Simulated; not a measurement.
# CH₄BFOS: single points with varied inputs

How do the results and run time of CH₄BFOS respond when the settings are drawn wide?

Method: the settings change from run to run; program: unnamed code, Gaussian basis.

### 1 The relaxed structure

The structure was relaxed beforehand with PBE0-D4 in a triple-zeta def2 set.

9 atoms, charge 0, spin multiplicity 1.

Atoms are counted from 1 here; the program's logs count them from 0.

Bond lengths: O1–C2 1.413 Å, O1–H6 0.961 Å, C2–B3 1.570 Å, C2–H7 1.097 Å, C2–H8 1.103 Å, B3–F4 1.333 Å, B3–S5 1.801 Å, S5–H9 1.343 Å. Angles: C2–O1–H6 108.7°, O1–C2–B3 114.8°, O1–C2–H7 108.0°, O1–C2–H8 110.6°, B3–C2–H7 109.6°, B3–C2–H8 108.2°, H7–C2–H8 105.2°, C2–B3–F4 118.3°, C2–B3–S5 125.2°, F4–B3–S5 116.5°, B3–S5–H9 95.3°.

### 2 rPW86-PBE/ANO-RCC-VTZP

Options: D4 dispersion.

in.yaml

```yaml
crystal:
  periodic: [false, false, false]
  atoms:
    - {symbol: O, position_ang: [-0.283594, -1.659310, -0.882534]}
    - {symbol: C, position_ang: [-0.204392, -0.705004, 0.156212]}
    - {symbol: B, position_ang: [0.248371, 0.728143, -0.298730]}
    - {symbol: F, position_ang: [0.344223, 0.975153, -1.604729]}
    - {symbol: S, position_ang: [0.616209, 2.100466, 0.807454]}
    - {symbol: H, position_ang: [-0.349702, -1.196182, -1.721557]}
    - {symbol: H, position_ang: [0.489067, -1.086495, 0.915789]}
    - {symbol: H, position_ang: [-1.175368, -0.612117, 0.672038]}
    - {symbol: H, position_ang: [0.403686, 1.409046, 1.938858]}
basis:
  gaussian: {orbitals: ANO-RCC-VTZP}
hamiltonian: {xc: {name: rPW86-PBE}, dispersion: d4}
output: {forces: true}
```

Started as:

```bash
$ dft run in.yaml --threads 2 --pin off --events-out ev --progress --plain --max-ram 4352MiB
```

The program printed, shortened:

```text
Functional definition: rPW86-PBE
  name "rPW86-PBE"
  cite "Murray, Lee & Langreth, J. Chem. Theory Comput. 5, 2754 (2009) doi:10.1021/ct900365q"
  cite "Perdew, Burke & Ernzerhof, Phys. Rev. Lett. 77, 3865 (1996) doi:10.1103/PhysRevLett.77.3865"
  parent pbe
[...]
1480 factors; their error is unknown
[...]
mean field -17439.94573233 eV, -640.9061844432 hartree, gradient 2.7e-5 eV, S^2 0.000000; 0 other end points of the search recorded, 0 dependent functions left out
[...]
reference -17439.94589128 eV, -640.9061902846 hartree; 24, 24 occupied and 186, 186 virtual orbitals, 1480 factors
Total energy: -17440.13701843 eV, -640.9132140777 hartree
Relativity: scalar
Atom 0 at    -0.283594    -1.659310    -0.882534 Å, force    -0.044986    -0.795882    -0.242098 eV/Å
Atom 1 at    -0.204392    -0.705004     0.156212 Å, force     0.061170     0.462946     0.529543 eV/Å
Atom 2 at     0.248371     0.728143    -0.298730 Å, force    -0.074059    -0.190642     0.481043 eV/Å
Atom 3 at     0.344223     0.975153    -1.604729 Å, force     0.059982     0.153799    -0.731905 eV/Å
Atom 4 at     0.616209     2.100466     0.807454 Å, force     0.110106     0.390660    -0.000716 eV/Å
Atom 5 at    -0.349702    -1.196182    -1.721557 Å, force    -0.021671     0.168265    -0.406259 eV/Å
Atom 6 at     0.489067    -1.086495     0.915789 Å, force     0.043618    -0.058954     0.079539 eV/Å
Atom 7 at    -1.175368    -0.612117     0.672038 Å, force    -0.098838    -0.012319     0.075694 eV/Å
Atom 8 at     0.403686     1.409046     1.938858 Å, force    -0.035321    -0.117873     0.215162 eV/Å
Dipole moment:    -0.055312     0.141005     0.252740 e Å
```

Wall time 17 s (2 threads of Arm Neoverse V1, shared host).

Largest force 0.833 eV/Å, dipole 1.42 D.

### 3 PBE0-DH/def2-SVP

in.yaml: that of step 2 with these lines changed.

```diff
@@ -13,4 +13,3 @@
 basis:
-  gaussian: {orbitals: ANO-RCC-VTZP}
-hamiltonian: {xc: {name: rPW86-PBE}, dispersion: d4}
-output: {forces: true}
+  gaussian: {orbitals: def2-SVP}
+hamiltonian: {xc: {name: PBE0-DH}}
```

The command is unchanged.

The program printed, shortened:

```text
Functional definition: PBE0-DH
  name "PBE0-DH"
  cite "Brémond & Adamo, J. Chem. Phys. 135, 024106 (2011) doi:10.1063/1.3604569"
  cite "Perdew, Burke & Ernzerhof, Phys. Rev. Lett. 77, 3865 (1996) doi:10.1103/PhysRevLett.77.3865"
[...]
914 factors; integrals over basis functions are off by at most 1.2e-3 eV
[...]
mean field -17356.52441710 eV, -637.8405076536 hartree, gradient 3.2e-6 eV, S^2 0.000000; 0 other end points of the search recorded, 0 dependent functions left out
9 core orbitals not correlated: weight in the atoms' cores, before any rotation towards them, 1.000 or more for the frozen orbitals, at most 0.000 for the correlated occupied ones
reference -17356.52443157 eV, -637.8405081853 hartree; 15, 15 occupied and 70, 70 virtual orbitals, 914 factors
second order -24.09115086 eV of doubles, -0.00000000 eV of singles
Total energy: -17359.53582543 eV, -637.9511748684 hartree
```

It took 2.5 s on 2 threads of Arm Neoverse V1, shared host.

### 4 r2SCAN/def2-TZVPP

This run has charge +1, multiplicity 2, D4 dispersion, the search for lower states set to light.

in.yaml: that of step 3 with these lines changed.

```diff
@@ -13,3 +13,7 @@
 basis:
-  gaussian: {orbitals: def2-SVP}
-hamiltonian: {xc: {name: PBE0-DH}}
+  gaussian: {orbitals: def2-TZVPP}
+total_charge: 1
+magnetization: {spin_polarized: true, initial_magnetization: 1}
+hamiltonian: {xc: {name: r2SCAN}, dispersion: d4}
+scf: {lower_state_search: light}
+output: {forces: true}
```

The command is unchanged.

The program printed, shortened:

```text
Functional definition: r2SCAN
  name "r2SCAN"
  cite "Furness, Kaplan, Ning, Perdew & Sun, J. Phys. Chem. Lett. 11, 8208 (2020) doi:10.1021/acs.jpclett.0c02405"
  cite "Furness, Kaplan, Ning, Perdew & Sun, J. Phys. Chem. Lett. 11, 9248 (2020) doi:10.1021/acs.jpclett.0c03077"
  parent r2scan
[...]
1176 factors; their error is unknown
[...]
mean field -17369.43396747 eV, -638.3149248793 hartree, gradient 2.3e-5 eV, S^2 0.756721; 4 other end points of the search recorded, 0 dependent functions left out
[...]
reference -17369.43397936 eV, -638.3149253163 hartree; 24, 23 occupied and 198, 199 virtual orbitals, 1176 factors
Total energy: -17369.47008492 eV, -638.3162521713 hartree
Atom 0 at    -0.283594    -1.659310    -0.882534 Å, force     0.053077     0.264051     1.273562 eV/Å
Atom 1 at    -0.204392    -0.705004     0.156212 Å, force     1.006966    -0.071689    -0.683828 eV/Å
Atom 2 at     0.248371     0.728143    -0.298730 Å, force    -0.493760    -0.104486    -1.487710 eV/Å
Atom 3 at     0.344223     0.975153    -1.604729 Å, force    -0.053941    -0.176082     0.730998 eV/Å
Atom 4 at     0.616209     2.100466     0.807454 Å, force     0.314500     0.398963     0.330086 eV/Å
Atom 5 at    -0.349702    -1.196182    -1.721557 Å, force    -0.144147     0.199599    -0.754000 eV/Å
Atom 6 at     0.489067    -1.086495     0.915789 Å, force    -0.229540    -0.439823     0.223284 eV/Å
Atom 7 at    -1.175368    -0.612117     0.672038 Å, force    -0.326337    -0.068200     0.135635 eV/Å
Atom 8 at     0.403686     1.409046     1.938858 Å, force    -0.126818    -0.002332     0.231972 eV/Å
Dipole moment:    -0.185620    -0.141459     0.512924 e Å
```

Run time: 33 s. Hardware: 2 threads of Arm Neoverse V1, shared host; peak memory 0.61 GiB.

Largest force 1.571 eV/Å, ⟨S²⟩ 0.757.

### 5 r2SCAN0/def2-SVP

This run has multiplicity 3, restricted open-shell orbitals, a grid of angular degree 47, finite nuclei, a point charge of 2.00 e beside it, high accuracy.

in.yaml: that of step 4 with these lines changed.

```diff
@@ -13,7 +13,6 @@
 basis:
-  gaussian: {orbitals: def2-TZVPP}
-total_charge: 1
-magnetization: {spin_polarized: true, initial_magnetization: 1}
-hamiltonian: {xc: {name: r2SCAN}, dispersion: d4}
-scf: {lower_state_search: light}
+  gaussian: {orbitals: def2-SVP, final_grid: {core_spheres: 20, valence_spheres: 16, degree: 47}, nuclear_model: gaussian, point_charges: [{charge: 2.00, position_ang: [4.751, -0.713, -0.925]}]}
+magnetization: {spin_polarized: false, initial_magnetization: 2}
+hamiltonian: {xc: {name: r2SCAN0}}
+accuracy: high
 output: {forces: true}
```

Launched as before.

The program printed, shortened:

```text
Functional definition: r2SCAN0
  name "r2SCAN0"
  cite "Bursch, Neugebauer, Ehlert & Grimme, J. Chem. Phys. 156, 134105 (2022) doi:10.1063/5.0086040"
  cite "Furness, Kaplan, Ning, Perdew & Sun, J. Phys. Chem. Lett. 11, 8208 (2020) doi:10.1021/acs.jpclett.0c02405"
  cite "Furness, Kaplan, Ning, Perdew & Sun, J. Phys. Chem. Lett. 11, 9248 (2020) doi:10.1021/acs.jpclett.0c03077"
  parent r2scan
[...]
2163 factors; integrals over basis functions are off by at most 6.9e-9 eV
[...]
mean field -17361.46452437 eV, -638.0220532473 hartree, gradient 4.0e-8 eV, S^2 2.000000; 3 other end points of the search recorded, 0 dependent functions left out
[...]
reference -17361.46452576 eV, -638.0220532983 hartree; 25, 23 occupied and 69, 71 virtual orbitals, 2163 factors
Total energy: -17361.46452576 eV, -638.0220532983 hartree
Atom 0 at    -0.283594    -1.659310    -0.882534 Å, force     0.683627     0.872451     1.049964 eV/Å
Atom 1 at    -0.204392    -0.705004     0.156212 Å, force     0.120168    -0.818961    -0.310286 eV/Å
Atom 2 at     0.248371     0.728143    -0.298730 Å, force     1.840937    -2.129724    -0.681559 eV/Å
Atom 3 at     0.344223     0.975153    -1.604729 Å, force    -0.493334     0.755489    -2.166113 eV/Å
Atom 4 at     0.616209     2.100466     0.807454 Å, force     0.088053     1.506675     1.471121 eV/Å
Atom 5 at    -0.349702    -1.196182    -1.721557 Å, force    -0.434290     0.210227    -0.139541 eV/Å
Atom 6 at     0.489067    -1.086495     0.915789 Å, force    -0.362594    -0.511825     0.373460 eV/Å
Atom 7 at    -1.175368    -0.612117     0.672038 Å, force    -0.690133    -0.178017     0.196852 eV/Å
Atom 8 at     0.403686     1.409046     1.938858 Å, force    -0.236498     0.152830     0.238713 eV/Å
Dipole moment:    -0.635776     0.294468     0.674850 e Å
```

Run time: 28 s. Hardware: 2 threads of Arm Neoverse V1, shared host; peak memory 0.51 GiB.

Largest force 2.896 eV/Å, dipole 4.67 D.

### 6 PBE-QIDH/cc-pVTZ-DK

Options: multiplicity 3, atoms shaken by 0.08 Å, relativity set to none, the search for lower states set to off.

in.yaml

```yaml
crystal:
  periodic: [false, false, false]
  atoms:
    - {symbol: O, position_ang: [-0.290166, -1.628491, -0.912498]}
    - {symbol: C, position_ang: [-0.266212, -0.630034, 0.146634]}
    - {symbol: B, position_ang: [0.319616, 0.736916, -0.280197]}
    - {symbol: F, position_ang: [0.364274, 1.038470, -1.693310]}
    - {symbol: S, position_ang: [0.595850, 2.144184, 0.729355]}
    - {symbol: H, position_ang: [-0.414687, -1.174210, -1.744180]}
    - {symbol: H, position_ang: [0.421916, -1.085448, 1.156600]}
    - {symbol: H, position_ang: [-1.230751, -0.580005, 0.579444]}
    - {symbol: H, position_ang: [0.350613, 1.272407, 1.941131]}
basis:
  gaussian: {orbitals: cc-pVTZ-DK}
magnetization: {spin_polarized: true, initial_magnetization: 2}
hamiltonian: {xc: {name: PBE-QIDH}, pseudopotentials: {relativity: none}}
scf: {lower_state_search: off}
output: {forces: true}
```

Same command.

The program printed, shortened:

```text
Functional definition: PBE-QIDH
  name "PBE-QIDH"
  cite "Brémond, Sancho-García, Pérez-Jiménez & Adamo, J. Chem. Phys. 141, 031101 (2014) doi:10.1063/1.4890314"
  cite "Perdew, Burke & Ernzerhof, Phys. Rev. Lett. 77, 3865 (1996) doi:10.1103/PhysRevLett.77.3865"
[...]
1232 factors; integrals over basis functions are off by at most 1.4e-3 eV
[...]
mean field -17345.04941030 eV, -637.4188089317 hartree, gradient 1.7e-6 eV, S^2 2.015010; 0 other end points of the search recorded, 0 dependent functions left out
9 core orbitals not correlated: weight in the atoms' cores, before any rotation towards them, 1.000 or more for the frozen orbitals, at most 0.000 for the correlated occupied ones
reference -17345.04942209 eV, -637.4188093651 hartree; 16, 14 occupied and 185, 187 virtual orbitals, 1232 factors
second order -28.08116819 eV of doubles, -0.00000000 eV of singles
[...]
WARN: the results are in doubt because the basis set is contracted for relativity, which is off
[...]
Atom 1 at    -0.266212    -0.630034     0.146634 Å, force     2.965341    -2.621768     0.919564 eV/Å
Atom 2 at     0.319616     0.736916    -0.280197 Å, force    -1.164694    -0.745389    -4.844859 eV/Å
Atom 3 at     0.364274     1.038470    -1.693310 Å, force     0.239897    -1.171620     3.451667 eV/Å
Atom 4 at     0.595850     2.144184     0.729355 Å, force     0.942621     3.579161    -0.932067 eV/Å
Atom 5 at    -0.414687    -1.174210    -1.744180 Å, force     0.077460     0.128286     0.067146 eV/Å
Atom 6 at     0.421916    -1.085448     1.156600 Å, force    -1.829030     1.441109    -3.065295 eV/Å
Atom 7 at    -1.230751    -0.580005     0.579444 Å, force    -1.028286     0.380004     0.624915 eV/Å
Atom 8 at     0.350613     1.272407     1.941131 Å, force    -0.359868    -1.901200     2.548037 eV/Å
Dipole moment:    -0.038275     0.226636    -0.016562 e Å
In doubt: the basis set is contracted for relativity, which is off
Checks for a lower state left out: starts, cluster_reference, orbital_swaps, neighbouring_geometries, increment
```

It took 46 s on 2 threads of Arm Neoverse V1, shared host; peak memory 1 GiB.

Largest force 5.038 eV/Å, dipole 1.11 D, ⟨S²⟩ 2.015. The log holds a warning on this run.

### 7 B3LYP/6-31G

Set apart from the defaults: multiplicity 3, density fitting with def2-universal-jkfit, D3(BJ) with three-body dispersion, the search for lower states set to light.

in.yaml

```yaml
crystal:
  periodic: [false, false, false]
  atoms:
    - {symbol: O, position_ang: [-0.283594, -1.659310, -0.882534]}
    - {symbol: C, position_ang: [-0.204392, -0.705004, 0.156212]}
    - {symbol: B, position_ang: [0.248371, 0.728143, -0.298730]}
    - {symbol: F, position_ang: [0.344223, 0.975153, -1.604729]}
    - {symbol: S, position_ang: [0.616209, 2.100466, 0.807454]}
    - {symbol: H, position_ang: [-0.349702, -1.196182, -1.721557]}
    - {symbol: H, position_ang: [0.489067, -1.086495, 0.915789]}
    - {symbol: H, position_ang: [-1.175368, -0.612117, 0.672038]}
    - {symbol: H, position_ang: [0.403686, 1.409046, 1.938858]}
basis:
  gaussian: {orbitals: 6-31G, fitting: {mean_field: def2-universal-jkfit}}
magnetization: {spin_polarized: true, initial_magnetization: 2}
hamiltonian: {xc: {name: B3LYP}, dispersion: d3bjatm}
scf: {lower_state_search: light}
output: {forces: true}
```

Same command.

The program printed, shortened:

```text
Functional definition: B3LYP
  name "B3LYP"
  cite "Stephens, Devlin, Chabalowski & Frisch, J. Phys. Chem. 98, 11623 (1994) doi:10.1021/j100096a001"
  cite "Becke, Phys. Rev. A 38, 3098 (1988) doi:10.1103/PhysRevA.38.3098"
  cite "Lee, Yang & Parr, Phys. Rev. B 37, 785 (1988) doi:10.1103/PhysRevB.37.785"
  cite "Vosko, Wilk & Nusair, Can. J. Phys. 58, 1200 (1980) doi:10.1139/p80-159"
[...]
504 factors; integrals over basis functions are off by at most 6.7e-2 eV
[...]
mean field -17371.24446110 eV, -638.3814592930 hartree, gradient 1.3e-5 eV, S^2 2.004532; 3 other end points of the search recorded, 0 dependent functions left out
[...]
reference -17371.24467199 eV, -638.3814670430 hartree; 25, 23 occupied and 32, 34 virtual orbitals, 504 factors
Total energy: -17371.54461208 eV, -638.3924896380 hartree
Atom 0 at    -0.283594    -1.659310    -0.882534 Å, force     0.364754    -0.393769     0.659030 eV/Å
Atom 1 at    -0.204392    -0.705004     0.156212 Å, force     0.916185     0.284268     1.200820 eV/Å
Atom 2 at     0.248371     0.728143    -0.298730 Å, force    -0.894646    -2.209445     0.685109 eV/Å
Atom 3 at     0.344223     0.975153    -1.604729 Å, force     0.250349     0.864044    -4.324665 eV/Å
Atom 4 at     0.616209     2.100466     0.807454 Å, force     0.790426     2.247302     1.332259 eV/Å
Atom 5 at    -0.349702    -1.196182    -1.721557 Å, force    -0.287430     0.447740    -1.150854 eV/Å
Atom 6 at     0.489067    -1.086495     0.915789 Å, force    -0.204655    -0.761520     0.382850 eV/Å
Atom 7 at    -1.175368    -0.612117     0.672038 Å, force    -0.789410    -0.241449     0.209538 eV/Å
Atom 8 at     0.403686     1.409046     1.938858 Å, force    -0.145572    -0.237172     1.005914 eV/Å
Dipole moment:    -0.217747    -0.074748     0.462497 e Å
```

Wall time 4.1 s (2 threads of Arm Neoverse V1, shared host).

Largest force 4.417 eV/Å, dipole 2.48 D, ⟨S²⟩ 2.005.

### 8 revPBE/aug-pcseg-2

Options: finite nuclei, D3(BJ) dispersion, relativity set to none.

in.yaml: that of step 7 with these lines changed.

```diff
@@ -13,6 +13,3 @@
 basis:
-  gaussian: {orbitals: 6-31G, fitting: {mean_field: def2-universal-jkfit}}
-magnetization: {spin_polarized: true, initial_magnetization: 2}
-hamiltonian: {xc: {name: B3LYP}, dispersion: d3bjatm}
-scf: {lower_state_search: light}
-output: {forces: true}
+  gaussian: {orbitals: aug-pcseg-2, nuclear_model: gaussian}
+hamiltonian: {xc: {name: revPBE}, dispersion: d3bj, pseudopotentials: {relativity: none}}
```

Same command.

The program printed:

```text
Functional definition: revPBE
  name "revPBE"
  cite "Zhang & Yang, Phys. Rev. Lett. 80, 890 (1998) doi:10.1103/PhysRevLett.80.890"
  cite "Perdew, Burke & Ernzerhof, Phys. Rev. Lett. 77, 3865 (1996) doi:10.1103/PhysRevLett.77.3865"
  parameter kappa = 1.245
  parameter beta = 0.06672455060314922
  exchange = pbe_x(kappa = kappa, mu = beta*pi^2/3)
  correlation = pbe_c(beta = beta)
1364 factors; their error is unknown
mean field evaluation 1: about -17369.4219 eV, gradient 6.9e1 eV
mean field evaluation 2: about -17280.4494 eV, gradient 1.7e2 eV
mean field evaluation 4: about -17379.0193 eV, gradient 9.8e0 eV
mean field evaluation 8: about -17379.2744 eV, gradient 2.0e-1 eV
mean field evaluation 16: about -17379.2229 eV, gradient 2.0e-3 eV
mean field -17379.22286978 eV, -638.6746604039 hartree, gradient 4.6e-5 eV, S^2 0.000000; 0 other end points of the search recorded, 0 dependent functions left out
reference -17379.22295665 eV, -638.6746635966 hartree; 24, 24 occupied and 302, 302 virtual orbitals, 1364 factors
Total energy: -17379.66104933 eV, -638.6907632055 hartree
```

Wall time 9 s (2 threads of Arm Neoverse V1, shared host); peak memory 0.49 GiB.

### 9 PBEsol/cc-pVTZ-DK

Options: density fitting with def2-universal-jkfit, a grid of angular degree 47, D3(BJ) dispersion.

in.yaml: that of step 8 with these lines changed.

```diff
@@ -13,3 +13,3 @@
 basis:
-  gaussian: {orbitals: aug-pcseg-2, nuclear_model: gaussian}
-hamiltonian: {xc: {name: revPBE}, dispersion: d3bj, pseudopotentials: {relativity: none}}
+  gaussian: {orbitals: cc-pVTZ-DK, fitting: {mean_field: def2-universal-jkfit}, final_grid: {core_spheres: 20, valence_spheres: 16, degree: 47}}
+hamiltonian: {xc: {name: PBEsol}, dispersion: d3bj}
```

Same command.

The program printed:

```text
Functional definition: PBEsol
  name "PBEsol"
  cite "Perdew et al., Phys. Rev. Lett. 100, 136406 (2008) doi:10.1103/PhysRevLett.100.136406"
  cite "Perdew, Burke & Ernzerhof, Phys. Rev. Lett. 77, 3865 (1996) doi:10.1103/PhysRevLett.77.3865"
  parent pbesol
  exchange = pbesol_x
  correlation = pbesol_c
504 factors; integrals over basis functions are off by at most 1.0e0 eV
mean field evaluation 1: about -17356.9235 eV, gradient 6.3e1 eV
mean field evaluation 2: about -17291.2794 eV, gradient 1.6e2 eV
mean field evaluation 4: about -17364.5834 eV, gradient 8.8e0 eV
mean field evaluation 8: about -17364.7467 eV, gradient 1.8e-1 eV
mean field evaluation 16: about -17364.7484 eV, gradient 1.1e-4 eV
mean field -17364.74838860 eV, -638.1427330320 hartree, gradient 6.2e-5 eV, S^2 0.000000; 0 other end points of the search recorded, 0 dependent functions left out
reference -17364.74842480 eV, -638.1427343623 hartree; 24, 24 occupied and 186, 186 virtual orbitals, 504 factors
Total energy: -17364.81389510 eV, -638.1451403515 hartree
Relativity: scalar
```

It took 4.7 s on 2 threads of Arm Neoverse V1, shared host.

### 10 The runs in one table

```tsv
level	charge	multiplicity	geometry	functions	energy (eV)	time
rPW86-PBE/ANO-RCC-VTZP	0	1	relaxed	210	-17440.137	17 s
PBE0-DH/def2-SVP	0	1	relaxed	94	-17359.536	2.5 s
r2SCAN/def2-TZVPP	1	2	relaxed	222	-17369.470	33 s
r2SCAN0/def2-SVP	0	3	relaxed, point charge	94	-17361.465	28 s
PBE-QIDH/cc-pVTZ-DK	0	3	shaken	210	-17354.410	46 s
B3LYP/6-31G	0	3	relaxed	57	-17371.545	4.1 s
revPBE/aug-pcseg-2	0	1	relaxed	326	-17379.661	9 s
PBEsol/cc-pVTZ-DK	0	1	relaxed	210	-17364.814	4.7 s
```

### 11 Outcome

| quantity | value |
| --- | --- |
| runs | 8 |
| quickest | PBE0-DH/def2-SVP, 2.5 s |
| slowest | PBE-QIDH/cc-pVTZ-DK, 46 s |
| spread of total energies, same state and geometry | 80.6 eV |

What this shows: PBE-QIDH/cc-pVTZ-DK took 18 times as long as PBE0-DH/def2-SVP. The jobs differ in tasks and options as well as level. The totals spread over 81 eV; they can't be compared across methods or bases. Some of these runs are scalar-relativistic and others not, which shifts the totals of all-electron atoms past neon by eV; core potentials, where a basis has them, take the core out of the total altogether. At the PBE0-D4/def2-TZVP geometry and in the same state, runs without warnings or point charges leave forces up to 0.83 eV/Å (rPW86-PBE/ANO-RCC-VTZP).
